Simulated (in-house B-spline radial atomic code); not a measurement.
# Mt⁷⁶⁺: excited configurations

Wanted: excitation energies of Mt⁷⁶⁺ as differences of total energies (ΔSCF).

Program: in-house B-spline radial atomic code version 1. Level of theory: Dirac-Hartree-Fock, average of configuration, Fermi nucleus, basis-set limit. These are calculated values, not measurements, unless marked.

### Step 1. The system

* element: meitnerium (Z = 109)
* charge: +76
* electrons: 33
* configuration: [Ar] 3d10 4s2 4p3
* Hamiltonian: Dirac-Coulomb
* nucleus: Fermi, rms radius 6.020 fm

The outer shells:

[Ar] 3d10 4s2 4p3
```
[Ar] core
3d [↑↓][↑↓][↑↓][↑↓][↑↓]
4s [↑↓]
4p [↑ ][↑ ][↑ ]
```

The boxes draw the filling by Hund's rule, which heavy ions in jj coupling don't follow; these runs average over all states of the configuration.

The run's settings:

```ini
Z = 109
electrons = 33.0
configuration = [Ar] 3d10 4s2 4p3
hamiltonian = dirac
method = hf
spin_polarised = False
nucleus = fermi
rms_radius = 6.019619753085271
mass_number = 277
atomic_mass = 277.153525
speed_of_light = 137.035999084
```

From the earlier run of the reference: total energy -38284.807933 hartree. Levels, eight at most:

```csv
orbital,occupation,energy (eV),<r> (bohr)
3s1/2,2,-14750.4,0.1103
3p1/2,2,-14282.0,0.1023
3p3/2,4,-11933.7,0.1234
3d3/2,4,-11249.2,0.1052
3d5/2,6,-10829.3,0.1111
4s1/2,2,-7168.99,0.2208
4p1/2,1,-6960.74,0.2149
4p3/2,2,-6140.44,0.2448
```

### Step 2. [Ar] 3d10 4s2 4p2 8p1

The settings differ from step 1 so:

```diff
@@ -2,3 +2,3 @@
 electrons = 33.0
-configuration = [Ar] 3d10 4s2 4p3
+configuration = [Ar] 3d10 4s2 4p2 8p1
 hamiltonian = dirac
```

From the run's result record (rounded, not every field):

```text
{
  "status": "converged",
  "iterations": 8,
  "energy [hartree]": {"total": -38101.0031109, "kinetic": 54660.8734491, "nuclear": -97661.6169908, "coulomb": 5319.00433935, "exact_exchange": -419.263908464},
  "breit [hartree]": {"gaunt": 73.49614, "retardation": -7.133579, "frequency_dependence": -2.186929},
  "qed [hartree]": {"self_energy": 74.65857, "uehling": -25.30093, "wichmann_kroll": 1.572196},
  "recoil [hartree]": 0.0413675,
  "total_with_corrections [hartree]": -37985.856265,
  "orbitals [hartree, bohr; first row names the columns]": [
    ["name", "occ", "eps", "<r>"],
    ["1s1/2", 2.0, -6774.3156, 0.010341],
    ["2s1/2", 2.0, -1525.2479, 0.042354],
    ["2p1/2", 2.0, -1487.4865, 0.033184],
    ["2p3/2", 4.0, -1144.1656, 0.04592],
    ["3s1/2", 2.0, -545.4684, 0.11019],
    ["3p1/2", 2.0, -528.28922, 0.10219],
    ["3p3/2", 4.0, -441.84549, 0.12326],
    ["3d3/2", 4.0, -416.85437, 0.10512],
    ["3d5/2", 6.0, -401.38347, 0.11098],
    ["4s1/2", 2.0, -265.79398, 0.22019],
    ["4p1/2", 0.66667, -258.42154, 0.21428],
    ["4p3/2", 1.3333, -228.10264, 0.244],
    ["8p1/2", 0.33333, -53.897447, 1.0583],
    ["8p3/2", 0.66667, -50.869646, 1.1223]
  ],
  "sum_r [bohr^k]": {"-1": 896.6492, "1": 4.369143, "2": 1.86913},
  "energy_minus_base [hartree]": 183.804822,
  "energy_minus_base_with_corrections [hartree]": 183.424755
}
```

It took 1.6 s on 1 thread, shared host.

energy_minus_base is the energy less that of the reference run.

### Step 3. Run with [Ar] 3d10 4s1 4p3 5f1

The settings differ from step 2 so:

```diff
@@ -2,3 +2,3 @@
 electrons = 33.0
-configuration = [Ar] 3d10 4s2 4p2 8p1
+configuration = [Ar] 3d10 4s1 4p3 5f1
 hamiltonian = dirac
```

From the record:

```text
{
  "status": "converged",
  "iterations": 8,
  "energy [hartree]": {"total": -38145.8007729, "kinetic": 54631.0030178, "nuclear": -97731.0628599, "coulomb": 5371.01412241, "exact_exchange": -416.755053204},
  "breit [hartree]": {"gaunt": 73.5212, "retardation": -7.149531, "frequency_dependence": -2.212308},
  "qed [hartree]": {"self_energy": 74.30592, "uehling": -25.15922, "wichmann_kroll": 1.564509},
  "recoil [hartree]": 0.0412002,
  "total_with_corrections [hartree]": -38030.8890029,
  "orbitals [hartree, bohr; first row names the columns]": [
    ["name", "occ", "eps", "<r>"],
    ["1s1/2", 2.0, -6772.6325, 0.010341],
    ["2s1/2", 2.0, -1523.3826, 0.042358],
    ["2p1/2", 2.0, -1485.7721, 0.033182],
    ["2p3/2", 4.0, -1142.4109, 0.045918],
    ["3s1/2", 2.0, -543.61877, 0.1103],
    ["3p1/2", 2.0, -526.60055, 0.1022],
    ["3p3/2", 4.0, -440.17582, 0.12327],
    ["3d3/2", 4.0, -415.1466, 0.10515],
    ["3d5/2", 6.0, -399.67975, 0.11101],
    ["4s1/2", 1.0, -264.70593, 0.22026],
    ["4p1/2", 1.0, -256.6421, 0.21447],
    ["4p3/2", 2.0, -226.37032, 0.24443],
    ["5f5/2", 0.42857, -124.9559, 0.38226],
    ["5f7/2", 0.57143, -124.03205, 0.38614]
  ],
  "sum_r [bohr^k]": {"-1": 897.282, "1": 3.668241, "2": 0.6904406},
  "energy_minus_base [hartree]": 139.00716,
  "energy_minus_base_with_corrections [hartree]": 138.392017
}
```

It took 0.79 s on 1 thread, shared host.

### Step 4. Run with [Ar] 3d9 4s2 4p3 7g1

The settings differ from step 3 so:

```diff
@@ -2,3 +2,3 @@
 electrons = 33.0
-configuration = [Ar] 3d10 4s1 4p3 5f1
+configuration = [Ar] 3d9 4s2 4p3 7g1
 hamiltonian = dirac
```

From the record:

```text
{
  "status": "converged",
  "iterations": 8,
  "energy [hartree]": {"total": -37942.3221974, "kinetic": 54542.2626542, "nuclear": -97300.4731055, "coulomb": 5225.0221106, "exact_exchange": -409.133856647},
  "breit [hartree]": {"gaunt": 73.22256, "retardation": -7.10547, "frequency_dependence": -2.202949},
  "qed [hartree]": {"self_energy": 74.7478, "uehling": -25.32466, "wichmann_kroll": 1.573895},
  "recoil [hartree]": 0.04139189,
  "total_with_corrections [hartree]": -37827.3696259,
  "orbitals [hartree, bohr; first row names the columns]": [
    ["name", "occ", "eps", "<r>"],
    ["1s1/2", 2.0, -6777.973, 0.010341],
    ["2s1/2", 2.0, -1529.2084, 0.042345],
    ["2p1/2", 2.0, -1491.4555, 0.033177],
    ["2p3/2", 4.0, -1148.0693, 0.045896],
    ["3s1/2", 2.0, -547.88282, 0.10996],
    ["3p1/2", 2.0, -530.83702, 0.10194],
    ["3p3/2", 4.0, -443.92193, 0.12292],
    ["3d3/2", 3.6, -419.6033, 0.10474],
    ["3d5/2", 5.4, -404.00878, 0.11054],
    ["4s1/2", 2.0, -266.78064, 0.21953],
    ["4p1/2", 1.0, -259.23704, 0.21354],
    ["4p3/2", 2.0, -228.64643, 0.2432],
    ["7g7/2", 0.44444, -61.533812, 0.80615],
    ["7g9/2", 0.55556, -61.374159, 0.80885]
  ],
  "sum_r [bohr^k]": {"-1": 893.3365, "1": 4.191422, "2": 1.29797},
  "energy_minus_base [hartree]": 342.485735,
  "energy_minus_base_with_corrections [hartree]": 341.911394
}
```

Run time: 0.78 s. Hardware: 1 thread, shared host.

### Step 5. Configuration [Ar] 3d9 4s2 4p3 8p1

The settings differ from step 4 so:

```diff
@@ -2,3 +2,3 @@
 electrons = 33.0
-configuration = [Ar] 3d9 4s2 4p3 7g1
+configuration = [Ar] 3d9 4s2 4p3 8p1
 hamiltonian = dirac
```

From the record:

```text
{
  "status": "converged",
  "iterations": 8,
  "energy [hartree]": {"total": -37932.833942, "kinetic": 54537.8886276, "nuclear": -97274.9213177, "coulomb": 5213.40213679, "exact_exchange": -409.203388643},
  "breit [hartree]": {"gaunt": 73.26565, "retardation": -7.112332, "frequency_dependence": -2.205334},
  "qed [hartree]": {"self_energy": 74.75603, "uehling": -25.32607, "wichmann_kroll": 1.574009},
  "recoil [hartree]": 0.04133592,
  "total_with_corrections [hartree]": -37817.8406626,
  "orbitals [hartree, bohr; first row names the columns]": [
    ["name", "occ", "eps", "<r>"],
    ["1s1/2", 2.0, -6778.2335, 0.010341],
    ["2s1/2", 2.0, -1529.536, 0.042346],
    ["2p1/2", 2.0, -1491.7704, 0.033178],
    ["2p3/2", 4.0, -1148.4045, 0.045897],
    ["3s1/2", 2.0, -548.27361, 0.10996],
    ["3p1/2", 2.0, -531.22396, 0.10194],
    ["3p3/2", 4.0, -444.31767, 0.12292],
    ["3d3/2", 3.6, -419.98911, 0.10474],
    ["3d5/2", 5.4, -404.39786, 0.11055],
    ["4s1/2", 2.0, -267.16691, 0.2195],
    ["4p1/2", 1.0, -259.62486, 0.21351],
    ["4p3/2", 2.0, -229.02341, 0.24315],
    ["8p1/2", 0.33333, -53.980096, 1.0568],
    ["8p3/2", 0.66667, -50.945144, 1.1206]
  ],
  "sum_r [bohr^k]": {"-1": 893.1021, "1": 4.483033, "2": 1.910452},
  "energy_minus_base [hartree]": 351.973991,
  "energy_minus_base_with_corrections [hartree]": 351.440357
}
```

Wall time 1.9 s (1 thread, shared host).

Radial density 4πr²n(r) and radial functions P(r) = rR(r):

```csv
r (bohr),4πr²n,3d5/2,4p3/2,8p3/2
0.00124,76.74,0.0002,0.0206,0.0068
0.00189,112.2,0.0008,0.0429,0.0142
0.00289,152.0,0.0026,0.0884,0.0292
0.00442,183.8,0.0084,0.1766,0.0583
0.00676,190.7,0.0263,0.3362,0.1107
0.0103,171.0,0.0788,0.5898,0.1934
0.0158,161.8,0.2250,0.9182,0.2978
0.0241,197.5,0.5762,1.1300,0.3561
0.0369,206.4,1.2903,0.8097,0.2259
0.0564,158.0,2.3319,-0.3622,-0.1766
0.0862,183.3,3.0881,-1.5154,-0.4541
0.132,126.3,2.5781,-0.5059,0.1255
0.201,48.00,1.0962,2.0064,0.4790
0.308,15.35,0.1629,1.9252,-0.6520
0.470,0.8846,0.0052,0.3770,0.6308
0.719,0.6515,0.0000,0.0100,-0.7231
1.10,1.067,0.0000,0.0001,0.9160
1.68,0.1880,0.0000,0.0001,0.4784
2.57,4.003e-06,0.0000,0.0000,0.0024
3.92,1.020e-07,0.0000,0.0000,-0.0003
```

Clear maxima of the radial density (full grid of the record): 0.0055, 0.030, 0.086, 0.72, 1.4 bohr.

X-ray form factor of the spherical density:

```csv
sinθ/λ (1/Å),f (electrons)
0,33.000
0.1,32.863
0.2,32.494
0.3,31.997
0.4,31.480
0.6,30.565
0.8,29.622
1,28.391
1.4,25.538
1.8,22.612
2.5,17.972
4,11.293
6,6.776
```

### Step 6. Run with [Ne] 3s2 3p5 3d10 4s2 4p3 4d1

The settings differ from step 5 so:

```diff
@@ -2,3 +2,3 @@
 electrons = 33.0
-configuration = [Ar] 3d9 4s2 4p3 8p1
+configuration = [Ne] 3s2 3p5 3d10 4s2 4p3 4d1
 hamiltonian = dirac
```

From the record:

```text
{
  "status": "converged",
  "iterations": 8,
  "energy [hartree]": {"total": -38030.1668036, "kinetic": 54511.7090391, "nuclear": -97461.2142864, "coulomb": 5328.61504152, "exact_exchange": -409.276597736},
  "breit [hartree]": {"gaunt": 72.81752, "retardation": -7.067272, "frequency_dependence": -2.147787},
  "qed [hartree]": {"self_energy": 74.52217, "uehling": -25.27636, "wichmann_kroll": 1.570164},
  "recoil [hartree]": 0.04152874,
  "total_with_corrections [hartree]": -37915.7068342,
  "orbitals [hartree, bohr; first row names the columns]": [
    ["name", "occ", "eps", "<r>"],
    ["1s1/2", 2.0, -6775.682, 0.01034],
    ["2s1/2", 2.0, -1525.4651, 0.042341],
    ["2p1/2", 2.0, -1487.8427, 0.033193],
    ["2p3/2", 4.0, -1144.2529, 0.045938],
    ["3s1/2", 2.0, -544.17083, 0.11006],
    ["3p1/2", 1.6667, -527.57862, 0.10197],
    ["3p3/2", 3.3333, -440.95878, 0.12296],
    ["3d3/2", 4.0, -415.96922, 0.10492],
    ["3d5/2", 6.0, -400.46485, 0.11074],
    ["4s1/2", 2.0, -264.52711, 0.22011],
    ["4p1/2", 1.0, -256.95746, 0.21425],
    ["4p3/2", 2.0, -226.57031, 0.24411],
    ["4d3/2", 0.4, -215.87105, 0.23015],
    ["4d5/2", 0.6, -210.28082, 0.23761]
  ],
  "sum_r [bohr^k]": {"-1": 894.8102, "1": 3.616885, "2": 0.6224608},
  "energy_minus_base [hartree]": 254.641129,
  "energy_minus_base_with_corrections [hartree]": 253.574186
}
```

Wall time 0.61 s (1 thread, shared host).

### Step 7. All configurations in order

| net move | configuration | energy above the reference (eV) | with Breit, QED, recoil (eV) | largest <r> (bohr) |
| --- | --- | --- | --- | --- |
| 4s → 5f | [Ar] 3d10 4s1 4p3 5f1 | 3782.58 | 3765.84 | 0.386 |
| 4p → 8p | [Ar] 3d10 4s2 4p2 8p1 | 5001.58 | 4991.24 | 1.12 |
| 3p → 4d | [Ne] 3s2 3p5 3d10 4s2 4p3 4d1 | 6929.14 | 6900.11 | 0.244 |
| 3d → 7g | [Ar] 3d9 4s2 4p3 7g1 | 9319.51 | 9303.88 | 0.809 |
| 3d → 8p | [Ar] 3d9 4s2 4p3 8p1 | 9577.70 | 9563.18 | 1.12 |

Quantum defects of the promoted electron, δ = n − ζ/√(−2ε) with ζ = 77 and ε its orbital energy in hartree:

| promotion | δ |
| --- | --- |
| 4s → 5f | 0.119 |
| 4p → 8p | 0.441 |
| 3d → 7g | 0.054 |
| 3d → 8p | 0.446 |

What this shows: At the bottom stands 4s → 5f (3782.58 eV), at the top 3d → 8p (9577.70 eV). 3 of them lie more than 2 % above the ionisation threshold that Koopmans' theorem gives (6140.44 eV), where such states can decay by emitting an electron. Of those tabulated, the defect is largest for 8p (0.45) and least for 7g (0.05); at this charge much of the defect is relativistic. Two partly filled shells share a symmetry and can mix in the average, which may lower the energy, for: 4p → 8p; 3p → 4d; 3d → 8p. These are averages over configurations, without correlation, not spectroscopic levels.
